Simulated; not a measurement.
# Li3Sb: how well frozen cores do

The same cell of Li3Sb is computed with LAPW, all electrons, frozen-core PAW and datasets made for this crystal, to set the results side by side.

Computed with an electronic-structure code (DFT PBE, scalar-relativistic, unless a step's input says otherwise).

### Step 1. Starting point

The structure is cubic, space group Fm-3m (No. 225). Conventional cell: a = 6.559 Å, b = 6.559 Å, c = 6.559 Å, α = 90.00°, β = 90.00°, γ = 90.00°. Around Li (site symmetry m-3m) lie 8 Li at 2.84 Å. Li (site symmetry -43m) has 4 Li at 2.84 Å and 4 Sb at 2.84 Å as nearest neighbours. Sb (site symmetry m-3m) has 8 Li at 2.84 Å as nearest neighbours.

Structure file:

```
Li Sb
1.0
     0.00000    3.27950    3.27950
     3.27950    0.00000    3.27950
     3.27950    3.27950    0.00000
Li Sb
3 1
Direct
  0.50000 0.50000 0.50000
  0.25000 0.25000 0.25000
  0.75000 0.75000 0.75000
  0.00000 0.00000 0.00000
```

Structure: COD 1011380, as refined from experiment and not relaxed.

Atoms are numbered in the order of the input: Li1, Li2, Li3, Sb4.

### Step 2. LAPW, all electrons

File input.yaml:

```yaml
crystal:
  lattice:
    - [0.0, 3.2795, 3.2795]
    - [3.2795, 0.0, 3.2795]
    - [3.2795, 3.2795, 0.0]
  atoms:
    - { symbol: Li, position: [0.5, 0.5, 0.5] }
    - { symbol: Li, position: [0.25, 0.25, 0.25] }
    - { symbol: Li, position: [0.75, 0.75, 0.75] }
    - { symbol: Sb, position: [0.0, 0.0, 0.0] }
kpoints:
  mp_grid: { grid: [11, 11, 11] }
  band_path:
    path:
      - [0.0, 0.0, 0.0]
      - [0.5, 0.0, 0.5]
      - [0.625, 0.25, 0.625]
      - [0.375, 0.375, 0.75]
      - [0.0, 0.0, 0.0]
      - [0.5, 0.5, 0.5]
      - [0.5, 0.25, 0.75]
      - [0.5, 0.0, 0.5]
    npoints: 14
scf:
  occupations: { method: fermi_dirac, width: 0.08 }
hamiltonian:
  xc: pbe
  pseudopotentials: { kind: all_electron, lapw: { basis_error: 0.0005 } }
output:
  forces: true
  stress: true
  eigenvalues: true
  fatbands: true
  populations: true
  dos: { projected: true, de: 0.2, e_range: [-14, 8] }
```

On the command line:

```sh
$ dft run input.yaml --threads 1 --pin off --max-ram 3072MiB --backend cpu --events-out ev --progress --plain --runs-dir out
```

Standard output:

```text
Li: projections on atomic orbitals take those of the free atom 1s2 2s1, of charge +0.00 (hamiltonian.pseudopotentials.projection_atoms)
Sb: projections on atomic orbitals take those of the free atom 1s2 2s2 2p6 3s2 3p6 3d10 4s2 4p6 4d10 5s2 5p3, of charge +0.00 (hamiltonian.pseudopotentials.projection_atoms)
LAPW: plane waves up to 6.624 Å⁻¹, error target 5.0e-4 eV per atom; small_component_spin mean_spin; Li in spheres of 1.153 Å, 3 of its electrons in bands, Dirac shells []; Sb in spheres of 1.687 Å, 23 of its electrons in bands, Dirac shells []
Engine: dft
Pseudopotentials: kind: all_electron
Pseudopotential: Li, LAPW, valence charge 3, Koelling and Harmon's equation, gaussian nucleus
Pseudopotential: Sb, LAPW, valence charge 23, Koelling and Harmon's equation, gaussian nucleus
Functional definition: PBE
  parameter kappa = 0.804
  parameter beta = 0.06672455060314922
  exchange = pbe_x(kappa = kappa, mu = beta*pi^2/3)
  correlation = pbe_c(beta = beta)
Crystal: 4 atoms, lattice volume = 70.543 Å³
Basis set: ecut = 167.1682022453859 eV, 331 PW (Γ), exchange–correlation at level 2
Bands: 20, of which v1, the nominal top of the filled ones, is band 16 counted from 1 (15 counted from 0)
Symmetry: 48 space group operations
Space group: Fm-3m (ITA 225), of the structure as read, at distance tolerance 4.1e-5 Å
k-points: 56 of 1331
Non-local potential: Li, projectors of the file, none
Non-local potential: Sb, projectors of the file, none
Initial density: superposition of atomic densities (chi_scale 0.1, normalization cell, long waves kept (reshape's long-wave potential 0.00 eV rms))
Initial wavefunctions: plane waves of lowest kinetic energy (no species holds an atomic orbital)
Functional: x = pbe(κ = 0.804, μ = 0.2195149727645171), c = pbe(β = 0.06672455060314922)
iter 1 solved again at ethr=6.92e-4 eV; its pass at ethr=1.00e-1 eV (dr2=2.21e-1 eV) is discarded
SCF iter   1: F=—  HF=-176984.885584 eV  |F-HF|=—  |Δ(HF+E_count)|=         —  Δρ=1.09e-2  dr2=2.21e-1  ethr=6.92e-4  ⟨swp⟩=2.4  Hψ=7529  notcnv=0
preconditioner: auto → none  [insulator: Δε(μ)=0.916 eV  Ē_g=7.506 eV  σ=0.080 eV  W_gap=0.99  n_scr=14 (ndim 8)  ℏωp=12.5 eV  f_vac=0.000  D(μ)=0.00/eV (n_scr^D=0)  ε∞_Penn≈3.8]
SCF iter   2: F=—  HF=-176984.825403 eV  |F-HF|=—  |Δ(HF+E_count)|=   6.02e-2  Δρ=3.96e-3  dr2=2.55e-2  ethr=6.91e-4  ⟨swp⟩=2.1  Hψ=3314  notcnv=0
iter 3 solved again at ethr=2.86e-6 eV; its pass at ethr=7.96e-5 eV (dr2=9.15e-4 eV) is discarded
SCF iter   3: F=—  HF=-176984.822482 eV  |F-HF|=—  |Δ(HF+E_count)|=   2.92e-3  Δρ=8.04e-4  dr2=9.11e-4  ethr=2.86e-6  ⟨swp⟩=2.0  Hψ=5392  notcnv=0
SCF iter   4: F=—  HF=-176984.822814 eV  |F-HF|=—  |Δ(HF+E_count)|=         —  Δρ=8.25e-5  dr2=3.92e-6  ethr=2.85e-6  ⟨swp⟩=2.1  Hψ=3146  notcnv=0
the basis was enlarged: its passes take 221.1 KiB over the memory plan, 1 of 1 planned eigensolver slots
SCF iter   5: F=—  HF=-176984.822823 eV  |F-HF|=—  |Δ(HF+E_count)|=   9.21e-6  Δρ=4.15e-5  dr2=2.63e-6  ethr=1.23e-8  ⟨swp⟩=3.0  Hψ=3338  notcnv=0
SCF iter   6: F=-176984.822821 eV  HF=-176984.822821 eV  |F-HF|=7.99e-8  |Δ(HF+E_count)|=   1.49e-6  Δρ=6.36e-6  dr2=2.42e-8  ethr=8.23e-9  ⟨swp⟩=2.0  Hψ=3141  notcnv=0
SCF 1 converged in 6 iterations: F = -176984.822821 eV  dr2 = 2.42e-8
NSCF: frozen V_eff on 99 k-points
SCF converged after 6 iterations
Free energy (F): -176984.822821 eV
Harris-Foulkes:  -176984.822821 eV  (|F-HF|=7.99e-8)
Internal energy: -176984.822588 eV  (E = F + TS)
E sigma→0 (E₀):  -176984.822705 eV
Entropy (-TS):   -0.000233 eV (-0.058 meV/atom)
Fermi energy:    6.968641 eV
--- Per-component energies (eV) ---
  E_band       = -1239.207673
  E_kinetic    = 186482.198501
  E_xc         = -4798.760562
  E_electrostatic = -358668.260527  (all electrons and nuclei)
  E_smearing   = -0.000233  (= −TS)
  E_closure    = 0.000000  (closes the sum)
  E_atoms      = -176972.418369  (free atoms, spherical and without spin; not in F)
  Σ components = -176984.822821   (vs F -176984.822821, Δ=0.00e0)
  Basis errors (estimates in eV, not in F): energy 1.8e-4 per atom: plane waves 1.6e-4 (8.5e-5 summed), levels above the bands 2.0e-21, relativity 1.1e-9, radial functions 2.1e-5, core shells 1.9e-11; eigenvalues (radial functions only) 9.5e-7; not estimated: angular momenta, meshes, grids; target (lapw.basis_error) 5.0e-4; muffin-tin radii Li 1.153 Å, Sb 1.687 Å
--- Forces (eV/Å), atoms counted from 1 ---
  atom   1  Li     0.00000000    -0.00000000    -0.00000000
  atom   2  Li     0.00000000    -0.00000000     0.00000000
  atom   3  Li     0.00000000    -0.00000000     0.00000000
  atom   4  Sb    -0.00000000    -0.00000000     0.00000000
  max |Σ_I F_I| component: 5.09e-17 eV/Å
--- Stress (GPa, compression-positive) ---
       -0.127488       0.000000       0.000000
        0.000000      -0.127488       0.000000
        0.000000       0.000000      -0.127488
  P = ⅓ Tr σ = -0.1275 GPa (-1.275 kbar)
--- Band table (eV; the first three rows and the last of 56) ---
  k-point 0: bands = ["-136.5540", "-89.5191", "-89.5191", "-89.5191", "-40.3717", "-39.4999", "-39.4914", "-21.3327", "-21.3327", "-21.3327", "-21.3212", "-21.3212", "-2.7377", "6.5440", "6.5440", "6.5440", "8.8097", "9.5315", "9.5315", "9.5315"]
  k-point 1: bands = ["-136.5540", "-89.5191", "-89.5191", "-89.5191", "-40.3716", "-39.4997", "-39.4916", "-21.3325", "-21.3325", "-21.3325", "-21.3212", "-21.3212", "-2.6948", "5.9355", "6.4646", "6.4646", "9.0093", "9.6829", "9.6829", "9.9869"]
  k-point 2: bands = ["-136.5540", "-89.5191", "-89.5191", "-89.5191", "-40.3716", "-39.4993", "-39.4921", "-21.3323", "-21.3323", "-21.3322", "-21.3212", "-21.3212", "-2.5730", "4.8952", "6.2877", "6.2877", "9.0190", "9.7880", "9.7880", "11.0100"]
  k-point 55: bands = ["-136.5540", "-89.5191", "-89.5191", "-89.5191", "-40.3712", "-39.4959", "-39.4956", "-21.3313", "-21.3310", "-21.3300", "-21.3216", "-21.3207", "-1.8025", "3.6547", "3.6583", "4.2682", "9.1477", "10.1255", "11.4305", "11.8926"]
--- Löwdin populations: 4 sites ---
  site symbol       q [e]
     0     Li      2.4351
     1     Li      2.4458
     2     Li      2.4458
     3     Sb     52.4097
  spilling = 0.004393 (of n_electrons = 60.000000)
```

Wall time 22 s (1 thread of Arm Neoverse V2, shared host); peak memory 0.35 GiB.

In short: pressure -0.13 GPa; gap 0.71 eV, indirect from K–Γ to X.

Levels at the path's labelled points, in eV from the valence-band top:

```csv
point,band 13,band 14,band 15,band 16,band 17,band 18,band 19
Γ,-9.29,-0.01,-0.01,-0.01,2.26,2.98,2.98
X,-8.35,-3.34,-2.15,-2.15,0.71,3.01,6.97
U,-8.37,-3.06,-2.93,-1.77,1.51,4.34,5.24
K,-8.37,-3.06,-2.93,-1.77,1.51,4.34,5.24
Γ,-9.29,-0.01,-0.01,-0.01,2.26,2.98,2.98
L,-8.62,-3.81,-0.65,-0.65,2.23,2.23,2.32
W,-8.34,-2.84,-2.84,-2.49,2.86,3.37,5.02
X,-8.35,-3.34,-2.15,-2.15,0.71,3.01,6.97
```

States per cell, counted by energy window (eV from the valence-band top, on a grid of 0.20 eV):

```
from  to  total  Sb 5p  Li 2s  Sb 5s
 -10  -9   0.08   0.00   0.04   0.04
  -9  -8   1.92   0.00   0.37   1.52
  -8  -7   0.00   0.00   0.00   0.00
  -7  -6   0.00   0.00   0.00   0.00
  -6  -5   0.00   0.00   0.00   0.00
  -5  -4   0.00   0.00   0.00   0.00
  -4  -3   1.21   0.80   0.37   0.02
  -3  -2   1.61   1.19   0.31   0.05
  -2  -1   2.06   1.73   0.18   0.03
  -1   0   1.11   1.00   0.03   0.01
   0   1   0.02   0.01   0.01   0.00
   1   2   0.52   0.03   0.37   0.02
   2   3   1.89   0.08   0.81   0.13
   3   4   2.23   0.17   0.85   0.05
   4   5   1.65   0.15   0.45   0.03
```

### Step 3. Frozen-core PAW

input.yaml, as its differences from that of step 2:

```diff
@@ -27,3 +27,3 @@
   xc: pbe
-  pseudopotentials: { kind: all_electron, lapw: { basis_error: 0.0005 } }
+  pseudopotentials: { kind: paw }
 output:
@@ -32,4 +32,9 @@
   eigenvalues: true
-  fatbands: true
+  efg: { contact_densities: true }
   populations: true
+  bader: true
   dos: { projected: true, de: 0.2, e_range: [-14, 8] }
+  write_density: true
+  write_potential: true
+  elf: true
+  volumetric_format: npy
```

On the command line:

```sh
$ dft run input.yaml --threads 1 --pin off --max-ram 3072MiB --backend cpu --events-out ev --progress --plain --runs-dir out
```

Standard output:

```text
Sb: output.efg is read without spin–orbit coupling, which moves field gradients at and beside such atoms by some per cent and up to a factor of two; PAW files take it under magnetization.noncollinear and magnetization.spin_orbit
[... 1 set-up line as earlier in the session ...]
Pseudopotentials: kind: paw
Pseudopotential: Li, paw, valence charge 3, recommended cutoff 420 eV (normal)
Pseudopotential: Sb, paw, valence charge 15, recommended cutoff 420 eV (normal)
[... 5 set-up lines as earlier in the session ...]
Crystal: 4 atoms, lattice volume = 70.543 Å³
Basis set: ecut = 420 eV, 1411 PW (Γ), exchange–correlation on 64×64×64 points (8 copies of the dense FFT grid, shifted against one another)
Bands: 16, of which v1, the nominal top of the filled ones, is band 12 counted from 1 (11 counted from 0)
[... 2 set-up lines as earlier in the session ...]
k-points: 56 of 1331
Non-local potential: Li, projectors of the file, l = 0: 3, l = 1: 2, l = 2: 1
Non-local potential: Sb, projectors of the file, l = 0: 2, l = 1: 2, l = 2: 2, l = 3: 2
PAW form: soft (Blöchl's): semilocal exchange-correlation on the pseudo side does not see the compensation charge
PAW one-centre angular grid: Li, 110 points (default); XC on 64 Gauss nodes
PAW one-centre angular grid: Sb, 590 points (default); XC on 64 Gauss nodes
Initial density: superposition of atomic densities (neutral atoms: chi_scale 0, normalization atom), corrected by the library's trained network
Initial wavefunctions: pseudopotential atomic-orbital guess
[... 1 set-up line as earlier in the session ...]
SCF iter   1: F=—  HF=-7101.127700 eV  |F-HF|=—  |Δ(HF+E_count)|=         —  Δρ=2.61e-3  dr2=1.13e-2  ethr=1.77e-3  ⟨swp⟩=6.0  Hψ=4575  notcnv=0
preconditioner: auto → none  [insulator: Δε(μ)=0.688 eV  Ē_g=7.377 eV  σ=0.080 eV  W_gap=0.97  n_scr=14 (ndim 8)  ℏωp=12.5 eV  f_vac=0.000  D(μ)=0.01/eV (n_scr^D=0)  ε∞_Penn≈3.9]
SCF iter   2: F=—  HF=-7101.122857 eV  |F-HF|=—  |Δ(HF+E_count)|=   4.84e-3  Δρ=7.97e-4  dr2=5.55e-4  ethr=4.69e-5  ⟨swp⟩=2.0  Hψ=1470  notcnv=0
SCF iter   3: F=—  HF=-7101.122908 eV  |F-HF|=—  |Δ(HF+E_count)|=   5.10e-5  Δρ=2.76e-4  dr2=3.31e-5  ethr=2.31e-6  ⟨swp⟩=2.0  Hψ=1111  notcnv=0
SCF iter   4: F=—  HF=-7101.122948 eV  |F-HF|=—  |Δ(HF+E_count)|=   4.02e-5  Δρ=1.42e-4  dr2=2.95e-5  ethr=1.38e-7  ⟨swp⟩=2.0  Hψ=1400  notcnv=0
SCF iter   5: F=—  HF=-7101.122938 eV  |F-HF|=—  |Δ(HF+E_count)|=   9.97e-6  Δρ=7.65e-5  dr2=8.78e-6  ethr=1.23e-7  ⟨swp⟩=2.0  Hψ=1381  notcnv=0
SCF iter   6: F=-7101.122934 eV  HF=-7101.122934 eV  |F-HF|=6.51e-10  |Δ(HF+E_count)|=   4.07e-6  Δρ=2.30e-6  dr2=1.88e-9  ethr=4.17e-10  ⟨swp⟩=7.9  Hψ=5937  notcnv=0
SCF 1 converged in 6 iterations: F = -7101.122934 eV  dr2 = 1.88e-9
NSCF: frozen V_eff on 99 k-points
SCF converged after 6 iterations
Free energy (F): -7101.122934 eV
Harris-Foulkes:  -7101.122934 eV  (|F-HF|=6.51e-10)
Internal energy: -7101.122701 eV  (E = F + TS)
E sigma→0 (E₀):  -7101.122817 eV
Entropy (-TS):   -0.000233 eV (-0.058 meV/atom)
Fermi energy:    5.935952 eV
--- Per-component energies (eV) ---
  E_band       = -453.771838
  E_kinetic    = 274.087164
  E_local      = -2162.840867  (includes V_loc(G=0)·N_el)
  E_nonlocal   = 263.876636
  E_hartree    = 923.194879
  E_xc         = -171.343936
  E_vxc        = -138.847712  (∫ρ·V_xc dr)
  E_paw        = -4640.497220  (= ΣΔE_a)
  E_vpaw       = -536.438383  (= ΣTr[D̂ρ^β])
  E_aug_tail   = 0.000046  (compensation charges beyond the density's cutoff)
  E_ewald      = -1587.599404
  E_smearing   = -0.000233  (= −TS)
  E_closure    = 0.000000  (closes the sum)
  Σ components = -7101.122934   (vs F -7101.122934, Δ=0.00e0)
--- Forces (eV/Å), atoms counted from 1 ---
  atom   1  Li     0.00000000    -0.00000000    -0.00000000
  atom   2  Li    -0.00000000     0.00000000     0.00000000
  atom   3  Li    -0.00000000     0.00000000     0.00000000
  atom   4  Sb    -0.00000000    -0.00000000     0.00000000
  max |Σ_I F_I| component: 1.11e-16 eV/Å
--- Stress (GPa, compression-positive) ---
       -0.131854      -0.000000       0.000000
       -0.000000      -0.131854       0.000000
        0.000000       0.000000      -0.131854
  P = ⅓ Tr σ = -0.1319 GPa (-1.319 kbar)
--- PAW observables at the nuclei: V_zz in 10²¹ V/m², potentials from the cell's mean, atoms counted from 1 ---
  atom   1  Li V_zz =    -0.000000   η = 0.0000   by run symmetry: forbidden
            electrostatic potential = -166.390777 V   contact ρ = 94.391099 e/Å³
  atom   2  Li V_zz =    -0.000000   η = 0.0000   by run symmetry: forbidden
            electrostatic potential = -167.394163 V   contact ρ = 94.515802 e/Å³
  atom   3  Li V_zz =    -0.000000   η = 0.0000   by run symmetry: forbidden
            electrostatic potential = -167.394163 V   contact ρ = 94.515802 e/Å³
  atom   4  Sb V_zz =    +0.000000   η = 0.0000   by run symmetry: forbidden
            electrostatic potential = -8405.026505 V   contact ρ = 1350046.730834 e/Å³
--- Band table (eV; the first three rows and the last of 56) ---
  k-point 0: bands = ["-41.4084", "-40.5366", "-40.5281", "-22.3632", "-22.3632", "-22.3632", "-22.3517", "-22.3517", "-3.7716", "5.5114", "5.5114", "5.5114", "7.7751", "8.4990", "8.4990", "8.4990"]
  k-point 1: bands = ["-41.4084", "-40.5365", "-40.5283", "-22.3630", "-22.3630", "-22.3630", "-22.3517", "-22.3517", "-3.7286", "4.9028", "5.4320", "5.4320", "7.9752", "8.6504", "8.6504", "8.9541"]
  k-point 2: bands = ["-41.4083", "-40.5360", "-40.5288", "-22.3628", "-22.3628", "-22.3627", "-22.3516", "-22.3516", "-3.6065", "3.8624", "5.2551", "5.2551", "7.9853", "8.7556", "8.7556", "9.9777"]
  k-point 55: bands = ["-41.4079", "-40.5326", "-40.5324", "-22.3618", "-22.3615", "-22.3605", "-22.3520", "-22.3511", "-2.8346", "2.6218", "2.6254", "3.2356", "8.1150", "9.0930", "10.3980", "10.8601"]
--- Löwdin populations: 4 sites ---
  site symbol       q [e]
     0     Li      2.4262
     1     Li      2.4457
     2     Li      2.4457
     3     Sb     16.4004
  spilling = 0.011751 (of n_electrons = 24.000000)
--- Bader charges: 4 sites ---
  site symbol  charge [e]  shift [e]
     0     Li      0.8511     0.0001
     1     Li      0.8315     0.0005
     2     Li      0.8315     0.0005
     3     Sb     -2.5142     0.0011
  estimated error of the sums over rays = 7.4e-5 e
```

Wall time 26 s (1 thread of Arm Neoverse V2, shared host); peak memory 0.4 GiB.

This run gives: pressure -0.13 GPa; gap 0.71 eV, indirect from K–Γ to X.

```
atom  Bader charge (e)  basin volume (Å³)
 Li1             +0.85               4.52
 Li2             +0.83               3.98
 Sb4             -2.51              58.06
```

The fields are shown in the conventional cell of this run's space group, carried over from its grid by interpolation.

Density in a lattice plane of the grid's cell (edges 6.56 and 6.56 Å, at 0.000 of the third edge), which holds Li and Sb.

Ten even steps from ' ' (0.05 e/Å³) to '@' (23.17 e/Å³):
```
++--..                  ..                  ..--
..                                              
                                                
                                                
                                                
                                                
                                                
                        ..                      
..                  ..--++--..                  
==::                ..**@@**..                ::
..                  ..--++--..                  
                        ..                      
                                                
                                                
                                                
                                                
                                                
..                                              
++--..                  ..                  ..--
@@**..                ::==::                ..**
```
Columns run along the first of these edges and rows up along the second, over one cell in 24 and 20 even steps from the bottom left corner. Atoms in the plane (fractional): Li at (0.00, 0.50), Li at (0.50, 0.00), Sb at (0.00, 0.00), Sb at (0.50, 0.50).

ELF in the same plane.

Values, 12 rows by 12 columns:
```
0.09 0.28 0.56 0.63 0.22 0.03 0.41 0.04 0.22 0.63 0.56 0.28
0.46 0.56 0.66 0.41 0.23 0.22 0.19 0.22 0.23 0.41 0.66 0.56
0.68 0.63 0.41 0.25 0.41 0.63 0.68 0.63 0.41 0.25 0.41 0.63
0.19 0.22 0.23 0.41 0.66 0.56 0.46 0.56 0.66 0.41 0.23 0.22
0.41 0.03 0.22 0.63 0.56 0.28 0.09 0.28 0.56 0.63 0.22 0.04
1.00 0.41 0.19 0.68 0.46 0.09 0.00 0.09 0.46 0.68 0.19 0.41
0.41 0.04 0.22 0.63 0.56 0.28 0.09 0.28 0.56 0.63 0.22 0.03
0.19 0.22 0.23 0.41 0.66 0.56 0.46 0.56 0.66 0.41 0.23 0.22
0.68 0.63 0.41 0.25 0.41 0.63 0.68 0.63 0.41 0.25 0.41 0.63
0.46 0.56 0.66 0.41 0.23 0.22 0.19 0.22 0.23 0.41 0.66 0.56
0.09 0.28 0.56 0.63 0.22 0.04 0.41 0.03 0.22 0.63 0.56 0.28
0.00 0.09 0.46 0.68 0.19 0.41 1.00 0.41 0.19 0.68 0.46 0.09
```
Columns run along the first of these edges and rows up along the second, over one cell in 12 and 12 even steps from the bottom left corner. Atoms in the plane (fractional): Li at (0.00, 0.50), Li at (0.50, 0.00), Sb at (0.00, 0.00), Sb at (0.50, 0.50).

Both are smooth fields of the valence electrons: close to the nuclei they are not physical.

Outside the cores ELF peaks at 0.70 on the Li–Sb line, 1.4 Å from Li; 0.69 beside Sb, off the lines to its neighbours, 1.5 Å from Sb.

(Part 1 of 2 ends here.)
